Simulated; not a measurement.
# AlGeF (triplet): correlated methods under varied settings at distance Al2–Ge3 = 2.605 Å

What do other methods and options give for AlGeF (triplet) at this geometry, and how long do they take?

Computed with an electronic-structure code, Gaussian basis. Level: the settings change from run to run.

36 further runs of the same task are left out: 11 for a known fault of the program, 18 that didn't finish, 7 set aside as unsound or not needed.

## 1. The geometry

The geometry derives from a PBE0/def2-TZVP stationary point (not a proven minimum). One bond is set to the value named and the two fragments are kept rigid. No spin-orbit coupling is included. The filled d shell of Ge may be among the frozen orbitals whatever the setting's name suggests; the logs give the count.

3 atoms, charge 0, spin multiplicity 3.

Atoms are counted from 1 here; the program's logs count them from 0.

Bond lengths: F1–Al2 1.648 Å, Al2–Ge3 2.605 Å. Angles: F1–Al2–Ge3 180.0°.

## 2. CCSD(T) on UHF/cc-pVDZ

Input file in.yaml:

```yaml
crystal:
  periodic: [false, false, false]
  atoms:
    - {symbol: F, position_ang: [0.000000, 0.000000, -1.967133]}
    - {symbol: Al, position_ang: [0.000000, 0.000000, -0.318933]}
    - {symbol: Ge, position_ang: [0.000000, 0.000000, 2.286067]}
basis:
  gaussian: {orbitals: cc-pVDZ}
magnetization: {spin_polarized: true, initial_magnetization: 2}
correlation: {method: ccsd_t, electrons: outside_noble_gas}
accuracy: high
```

Run with:

```sh
dft run in.yaml --threads 1 --pin off --events-out ev --progress --plain --max-ram 2393MiB
```

The program printed, cut to the lines that bear on the results:

```text
Functional definition: HF
  name "HF"
  cite "Fock, Z. Phys. 61, 126 (1930) doi:10.1007/BF01340294"
  parent pbe
[...]
1108 factors; integrals over basis functions are off by at most 4.4e-9 eV
[...]
mean field -65762.71679151 eV, -2416.7352665174 hartree, gradient 1.6e-8 eV, S^2 2.014623; 8 other end points of the search recorded, 0 dependent functions left out
determinant -65762.71679151 eV, -2416.7352665174 hartree, with singles and doubles -65771.25465150 eV, -2417.0490270849 hartree
determinant -65760.78922647 eV, -2416.6644298090 hartree, with singles and doubles -65769.39060581 eV, -2416.9805246693 hartree
determinant -65759.98178937 eV, -2416.6347570427 hartree, with singles and doubles -65768.24897306 eV, -2416.9385704395 hartree
determinant -65759.57701245 eV, -2416.6198817653 hartree, with singles and doubles -65768.26516549 eV, -2416.9391655005 hartree
determinant -65759.23897152 eV, -2416.6074589904 hartree, with singles and doubles -65768.02288792 eV, -2416.9302619641 hartree
20 core orbitals not correlated: weight in the atoms' cores, before any rotation towards them, 1.000 or more for the frozen orbitals, at most 0.000 for the correlated occupied ones
reference -65762.71679151 eV, -2416.7352665174 hartree; 8, 6 occupied and 31, 33 virtual orbitals, 1108 factors
second order -7.91392177 eV of doubles, -0.00000000 eV of singles
cycle   1  -8.53806582 eV  change   -2.1e-4 eV  update   1.8e-3
[...]
cycle  21  -8.53795684 eV  change  -9.0e-10 eV  update   1.2e-9
perturbative correction -0.22247143 eV, -0.0081756743 hartree
Total energy: -65771.47721978 eV, -2417.0572063185 hartree
```

Run time: 16 s. Hardware: 1 thread of Intel Xeon Platinum 8488C, shared host.

From the report: ⟨S²⟩ of the determinant 2.015 (pure triplet: 2.00); correlation -8.7604 eV; T1 0.022; largest double amplitude 0.08.

## 3. MRCISD+Q(relaxed)(10,8)/STO-3G

Input file in.yaml:

```yaml
crystal:
  periodic: [false, false, false]
  atoms:
    - {symbol: F, position_ang: [0.000000, 0.000000, -1.967133]}
    - {symbol: Al, position_ang: [0.000000, 0.000000, -0.318933]}
    - {symbol: Ge, position_ang: [0.000000, 0.000000, 2.286067]}
basis:
  gaussian: {orbitals: STO-3G}
magnetization: {spin_polarized: false, initial_magnetization: 2}
correlation: {method: fic_mrcisd_q_relaxed, electrons: valence, active_space: {window: {electrons: 10, orbitals: 8}, states: [{multiplicity: 3, weights: [1, 0.5]}, {multiplicity: 5, weights: [1]}]}}
```

Launched as before.

The program printed:

```text
Functional definition: HF
  name "HF"
  cite "Fock, Z. Phys. 61, 126 (1930) doi:10.1007/BF01340294"
  parent pbe
  exchange = exact_x
  correlation = 0
444 factors; integrals over basis functions are off by at most 5.5e-8 eV
mean field evaluation 1: about -64998.4327 eV, gradient 2.1e1 eV
mean field evaluation 2: about -64998.4520 eV, gradient 2.1e1 eV
mean field evaluation 4: about -65000.4740 eV, gradient 1.1e0 eV
mean field evaluation 8: about -65000.4822 eV, gradient 1.8e-2 eV
mean field -65000.48220518 eV, -2388.7236621311 hartree, gradient 1.6e-6 eV, S^2 2.000000; 0 other end points of the search recorded, 0 dependent functions left out
reference -65000.48220518 eV, -2388.7236621311 hartree; 28, 26 occupied and 4, 6 virtual orbitals, 444 factors
state -65001.30809073 eV, -2388.7540128651 hartree
state -64998.81183674 eV, -2388.6622772232 hartree
contracted CI cycle   1: correlation 0.00000000 eV, 0.0000000000 hartree, residual 5.85e0 eV
contracted CI cycle   2: correlation -0.91722205 eV, -0.0337072887 hartree, residual 2.66e0 eV
contracted CI cycle   3: correlation -1.17430659 eV, -0.0431549712 hartree, residual 8.99e-1 eV
contracted CI cycle   4: correlation -1.19943011 eV, -0.0440782437 hartree, residual 3.88e-1 eV
contracted CI cycle   5: correlation -1.20279105 eV, -0.0442017558 hartree, residual 1.35e-1 eV
contracted CI cycle   6: correlation -1.20323329 eV, -0.0442180080 hartree, residual 6.63e-2 eV
contracted CI cycle   7: correlation -1.20333294 eV, -0.0442216700 hartree, residual 2.78e-2 eV
contracted CI cycle   8: correlation -1.20335084 eV, -0.0442223277 hartree, residual 1.38e-2 eV
contracted CI cycle   9: correlation -1.20335492 eV, -0.0442224777 hartree, residual 5.58e-3 eV
contracted CI cycle  10: correlation -1.20335558 eV, -0.0442225018 hartree, residual 1.75e-3 eV
state -65001.30809073 eV, -2388.7540128651 hartree; corrected -65002.59503749 eV, -2388.8013072865 hartree
contracted CI cycle   1: correlation 0.00000000 eV, 0.0000000000 hartree, residual 5.93e0 eV
contracted CI cycle   2: correlation -0.99955232 eV, -0.0367328702 hartree, residual 2.90e0 eV
contracted CI cycle   3: correlation -1.30255054 eV, -0.0478678493 hartree, residual 1.01e0 eV
contracted CI cycle   4: correlation -1.33713877 eV, -0.0491389434 hartree, residual 4.85e-1 eV
contracted CI cycle   5: correlation -1.34288324 eV, -0.0493500490 hartree, residual 2.03e-1 eV
contracted CI cycle   6: correlation -1.34428609 eV, -0.0494016028 hartree, residual 1.15e-1 eV
contracted CI cycle   7: correlation -1.34462243 eV, -0.0494139629 hartree, residual 5.41e-2 eV
contracted CI cycle   8: correlation -1.34470764 eV, -0.0494170942 hartree, residual 2.31e-2 eV
contracted CI cycle   9: correlation -1.34472653 eV, -0.0494177885 hartree, residual 1.49e-2 eV
contracted CI cycle  10: correlation -1.34473398 eV, -0.0494180624 hartree, residual 1.06e-2 eV
contracted CI cycle  11: correlation -1.34473707 eV, -0.0494181759 hartree, residual 5.43e-3 eV
contracted CI cycle  12: correlation -1.34473767 eV, -0.0494181980 hartree, residual 2.27e-3 eV
state -64998.81183674 eV, -2388.6622772232 hartree; corrected -65000.25825471 eV, -2388.7154321032 hartree
state -64997.61232620 eV, -2388.6181960239 hartree
contracted CI cycle   1: correlation -0.00000000 eV, -0.0000000000 hartree, residual 5.72e0 eV
contracted CI cycle   2: correlation -0.92681445 eV, -0.0340598029 hartree, residual 2.75e0 eV
contracted CI cycle   3: correlation -1.21049840 eV, -0.0444849957 hartree, residual 1.05e0 eV
contracted CI cycle   4: correlation -1.24227862 eV, -0.0456528971 hartree, residual 5.27e-1 eV
contracted CI cycle   5: correlation -1.24965621 eV, -0.0459240185 hartree, residual 2.22e-1 eV
contracted CI cycle   6: correlation -1.25105109 eV, -0.0459752797 hartree, residual 1.35e-1 eV
contracted CI cycle   7: correlation -1.25177749 eV, -0.0460019743 hartree, residual 9.46e-2 eV
contracted CI cycle   8: correlation -1.25205614 eV, -0.0460122145 hartree, residual 5.80e-2 eV
contracted CI cycle   9: correlation -1.25214058 eV, -0.0460153175 hartree, residual 2.38e-2 eV
contracted CI cycle  10: correlation -1.25215571 eV, -0.0460158735 hartree, residual 1.07e-2 eV
contracted CI cycle  11: correlation -1.25215942 eV, -0.0460160098 hartree, residual 5.37e-3 eV
contracted CI cycle  12: correlation -1.25216022 eV, -0.0460160393 hartree, residual 2.05e-3 eV
state -64997.61232620 eV, -2388.6181960239 hartree; corrected -64998.96442248 eV, -2388.6678846457 hartree
state -65001.27285065 eV, -2388.7527178163 hartree
state -64998.77341561 eV, -2388.6608652726 hartree
contracted CI cycle   1: correlation -0.00000000 eV, -0.0000000000 hartree, residual 6.99e0 eV
contracted CI cycle   2: correlation -1.04915258 eV, -0.0385556460 hartree, residual 2.35e0 eV
contracted CI cycle   3: correlation -1.21711850 eV, -0.0447282798 hartree, residual 9.77e-1 eV
contracted CI cycle   4: correlation -1.24087529 eV, -0.0456013259 hartree, residual 4.50e-1 eV
contracted CI cycle   5: correlation -1.24466330 eV, -0.0457405326 hartree, residual 1.66e-1 eV
contracted CI cycle   6: correlation -1.24526368 eV, -0.0457625962 hartree, residual 7.51e-2 eV
contracted CI cycle   7: correlation -1.24538421 eV, -0.0457670256 hartree, residual 2.87e-2 eV
contracted CI cycle   8: correlation -1.24540611 eV, -0.0457678304 hartree, residual 1.03e-2 eV
contracted CI cycle   9: correlation -1.24540893 eV, -0.0457679339 hartree, residual 4.85e-3 eV
contracted CI cycle  10: correlation -1.24540944 eV, -0.0457679527 hartree, residual 2.13e-3 eV
state -65001.27285065 eV, -2388.7527178163 hartree; corrected -65002.57836969 eV, -2388.8006947562 hartree
contracted CI cycle   1: correlation -0.00000000 eV, -0.0000000000 hartree, residual 7.04e0 eV
contracted CI cycle   2: correlation -1.12727919 eV, -0.0414267460 hartree, residual 2.46e0 eV
contracted CI cycle   3: correlation -1.32657946 eV, -0.0487508961 hartree, residual 1.11e0 eV
contracted CI cycle   4: correlation -1.36186663 eV, -0.0500476756 hartree, residual 5.75e-1 eV
contracted CI cycle   5: correlation -1.36861919 eV, -0.0502958275 hartree, residual 2.16e-1 eV
contracted CI cycle   6: correlation -1.36997983 eV, -0.0503458302 hartree, residual 8.72e-2 eV
contracted CI cycle   7: correlation -1.37022285 eV, -0.0503547610 hartree, residual 4.01e-2 eV
contracted CI cycle   8: correlation -1.37028186 eV, -0.0503569297 hartree, residual 2.54e-2 eV
contracted CI cycle   9: correlation -1.37030376 eV, -0.0503577343 hartree, residual 1.26e-2 eV
contracted CI cycle  10: correlation -1.37030866 eV, -0.0503579143 hartree, residual 6.46e-3 eV
contracted CI cycle  11: correlation -1.37030980 eV, -0.0503579563 hartree, residual 3.58e-3 eV
contracted CI cycle  12: correlation -1.37031008 eV, -0.0503579666 hartree, residual 1.61e-3 eV
state -64998.77341561 eV, -2388.6608652726 hartree; corrected -65000.21975521 eV, -2388.7140172726 hartree
state -64997.49481865 eV, -2388.6138777010 hartree
contracted CI cycle   1: correlation 0.00000000 eV, 0.0000000000 hartree, residual 6.96e0 eV
contracted CI cycle   2: correlation -1.11491028 eV, -0.0409721970 hartree, residual 2.42e0 eV
contracted CI cycle   3: correlation -1.31345668 eV, -0.0482686428 hartree, residual 1.10e0 eV
contracted CI cycle   4: correlation -1.34522867 eV, -0.0494362418 hartree, residual 5.63e-1 eV
contracted CI cycle   5: correlation -1.35283268 eV, -0.0497156840 hartree, residual 2.30e-1 eV
contracted CI cycle   6: correlation -1.35461177 eV, -0.0497810645 hartree, residual 1.20e-1 eV
contracted CI cycle   7: correlation -1.35515619 eV, -0.0498010716 hartree, residual 7.58e-2 eV
contracted CI cycle   8: correlation -1.35535384 eV, -0.0498083349 hartree, residual 4.59e-2 eV
contracted CI cycle   9: correlation -1.35541780 eV, -0.0498106856 hartree, residual 1.87e-2 eV
contracted CI cycle  10: correlation -1.35542707 eV, -0.0498110262 hartree, residual 7.46e-3 eV
contracted CI cycle  11: correlation -1.35542868 eV, -0.0498110854 hartree, residual 3.19e-3 eV
contracted CI cycle  12: correlation -1.35542898 eV, -0.0498110963 hartree, residual 1.85e-3 eV
state -64997.49481865 eV, -2388.6138777010 hartree; corrected -64998.93371124 eV, -2388.6667560285 hartree
state -65001.30809073 eV, -2388.7540128651 hartree; corrected -65002.59503749 eV, -2388.8013072865 hartree
state -64998.81183674 eV, -2388.6622772232 hartree; corrected -65000.25825471 eV, -2388.7154321032 hartree
state -64997.61232620 eV, -2388.6181960239 hartree; corrected -64998.96442248 eV, -2388.6678846457 hartree
1 active orbitals were swapped for others, from the solution at -64999.26057001 eV, -2388.6787678666 hartree to that at -64999.32929654 eV, -2388.6812935200 hartree; typed "places" are swapped only where nearly empty or full, and so, without "given_window_search", are "orbital_numbers", "shells" and a window whose orbitals a file names under [Active]
Total energy: -65000.67543493 eV, -2388.7307631935 hartree
```

Run time: 37 s. Hardware: 1 thread of Intel Xeon Platinum 8488C, shared host.

From the report: 690 determinants; active occupations (of the averaged states) 2.00, 1.99, 1.98, 1.58, 1.00, 0.81, 0.62, 0.02.

## 4. BCCD(T) on ROHF/def2-SVP

Input file in.yaml:

```yaml
crystal:
  periodic: [false, false, false]
  atoms:
    - {symbol: F, position_ang: [0.000000, 0.000000, -1.967133]}
    - {symbol: Al, position_ang: [0.000000, 0.000000, -0.318933]}
    - {symbol: Ge, position_ang: [0.000000, 0.000000, 2.286067]}
basis:
  gaussian: {orbitals: def2-SVP}
magnetization: {spin_polarized: false, initial_magnetization: 2}
correlation: {method: bccd_t, electrons: outside_noble_gas, diis_vectors: 1}
accuracy: high
output: {forces: true}
```

Same command.

The program printed, cut to the lines that bear on the results:

```text
Functional definition: HF
  name "HF"
  cite "Fock, Z. Phys. 61, 126 (1930) doi:10.1007/BF01340294"
  parent pbe
[...]
1066 factors; integrals over basis functions are off by at most 6.7e-9 eV
[...]
mean field -65751.81474352 eV, -2416.3346236435 hartree, gradient 6.2e-8 eV, S^2 2.000000; 3 other end points of the search recorded, 0 dependent functions left out
determinant -65751.81474352 eV, -2416.3346236435 hartree, with singles and doubles -65760.41077680 eV, -2416.6505220401 hartree
determinant -65749.89893328 eV, -2416.2642189158 hartree, with singles and doubles -65758.59948981 eV, -2416.5839584709 hartree
determinant -65748.88750091 eV, -2416.2270494620 hartree, with singles and doubles -65757.37747881 eV, -2416.5390503948 hartree
determinant -65748.61290821 eV, -2416.2169583661 hartree, with singles and doubles -65757.43806817 eV, -2416.5412770127 hartree
20 core orbitals not correlated: weight in the atoms' cores, before any rotation towards them, 1.000 or more for the frozen orbitals, at most 0.000 for the correlated occupied ones
reference -65751.81474352 eV, -2416.3346236435 hartree; 8, 6 occupied and 36, 38 virtual orbitals, 1066 factors
second order -7.94082370 eV of doubles, -0.05604630 eV of singles
cycle   1  -8.57185192 eV  change    2.4e-2 eV  update   1.2e-2
[...]
cycle  45  -8.56838579 eV  change   -1.2e-9 eV  update   1.4e-9
perturbative correction -0.24877502 eV, -0.0091423133 hartree
[...]
Total energy: -65760.63190432 eV, -2416.6586483265 hartree
Atom 0 at     0.000000     0.000000    -1.967133 Å, force    -0.000000    -0.000000    -0.579664 eV/Å
Atom 1 at     0.000000     0.000000    -0.318933 Å, force     0.000000     0.000000     1.346726 eV/Å
Atom 2 at     0.000000     0.000000     2.286067 Å, force    -0.000000    -0.000000    -0.767062 eV/Å
Dipole moment:    -0.000000    -0.000000    -0.095000 e Å
```

It took 43 s on 1 thread of Intel Xeon Platinum 8488C, shared host; peak memory 0.44 GiB.

From the report: correlation -8.8172 eV; largest double amplitude 0.08.

## 5. CCSD/cc-pVDZ

Edit in.yaml of step 4 so:

```diff
@@ -7,5 +7,6 @@
 basis:
-  gaussian: {orbitals: def2-SVP}
+  gaussian: {orbitals: cc-pVDZ}
 magnetization: {spin_polarized: false, initial_magnetization: 2}
-correlation: {method: bccd_t, electrons: outside_noble_gas, diis_vectors: 1}
+hamiltonian: {xc: {name: PBE}, pseudopotentials: {relativity: none}}
+correlation: {method: ccsd, electrons: outside_noble_gas}
 accuracy: high
```

Launched as before.

The program printed, cut to the lines that bear on the results:

```text
Functional definition: PBE
  name "PBE"
  cite "Perdew, Burke & Ernzerhof, Phys. Rev. Lett. 77, 3865 (1996) doi:10.1103/PhysRevLett.77.3865"
  parent pbe
[...]
1108 factors; integrals over basis functions are off by at most 4.4e-9 eV
[...]
mean field -65816.84887802 eV, -2418.7245840049 hartree, gradient 1.5e-8 eV, S^2 2.000000; 2 other end points of the search recorded, 0 dependent functions left out
[...]
20 core orbitals not correlated: weight in the atoms' cores, before any rotation towards them, 0.999 or more for the frozen orbitals, at most 0.000 for the correlated occupied ones
reference -65761.64705063 eV, -2416.6959542651 hartree; 8, 6 occupied and 31, 33 virtual orbitals, 1108 factors
second order -8.58517033 eV of doubles, -0.54293493 eV of singles
cycle   1  -8.77411690 eV  change    3.3e-1 eV  update   1.2e-1
[...]
cycle  26  -9.20293165 eV  change    1.0e-9 eV  update  8.9e-10
[...]
Total energy: -65770.84998227 eV, -2417.0341557653 hartree
Atom 0 at     0.000000     0.000000    -1.967133 Å, force    -0.000000    -0.000000    -1.416788 eV/Å
Atom 1 at     0.000000     0.000000    -0.318933 Å, force     0.000000    -0.000000     2.017592 eV/Å
Atom 2 at     0.000000     0.000000     2.286067 Å, force    -0.000000     0.000000    -0.600804 eV/Å
Dipole moment:     0.000000    -0.000000    -0.030091 e Å
```

It took 24 s on 1 thread of Intel Xeon Platinum 8488C, shared host.

From the report: correlation -9.2029 eV; T1 0.026; largest double amplitude 0.08. The orbitals are Kohn-Sham ones, so correlation energy and T1 don't compare with those on Hartree-Fock orbitals.

## 6. The runs in one table


| level | correlated | functions | energy (eV) | from UCCSDT(Q) (meV) | time |
| --- | --- | --- | --- | --- | --- |
| CCSD(T) on UHF/cc-pVDZ | outside noble gas | 59 | -65771.4772 | 62.7 | 16 s |
| MRCISD+Q(relaxed)(10,8)/STO-3G (mean of several states) | valence | 32 | -65000.6754 |  | 37 s |
| BCCD(T) on ROHF/def2-SVP | outside noble gas | 64 | -65760.6319 |  | 43 s |
| CCSD/cc-pVDZ (on PBE orbitals) | outside noble gas | 59 | -65770.8500 |  | 24 s |

## 7. Outcome

| quantity | value |
| --- | --- |
| runs | 4 |
| quickest | CCSD(T) on UHF/cc-pVDZ, 16 s |
| slowest | BCCD(T) on ROHF/def2-SVP, 43 s |

**Reading.** Total energies in different bases, with other cores or another treatment of relativity can't be set against each other. BCCD(T) on ROHF/def2-SVP took 3 times as long as CCSD(T) on UHF/cc-pVDZ; the jobs differ in more than the method.
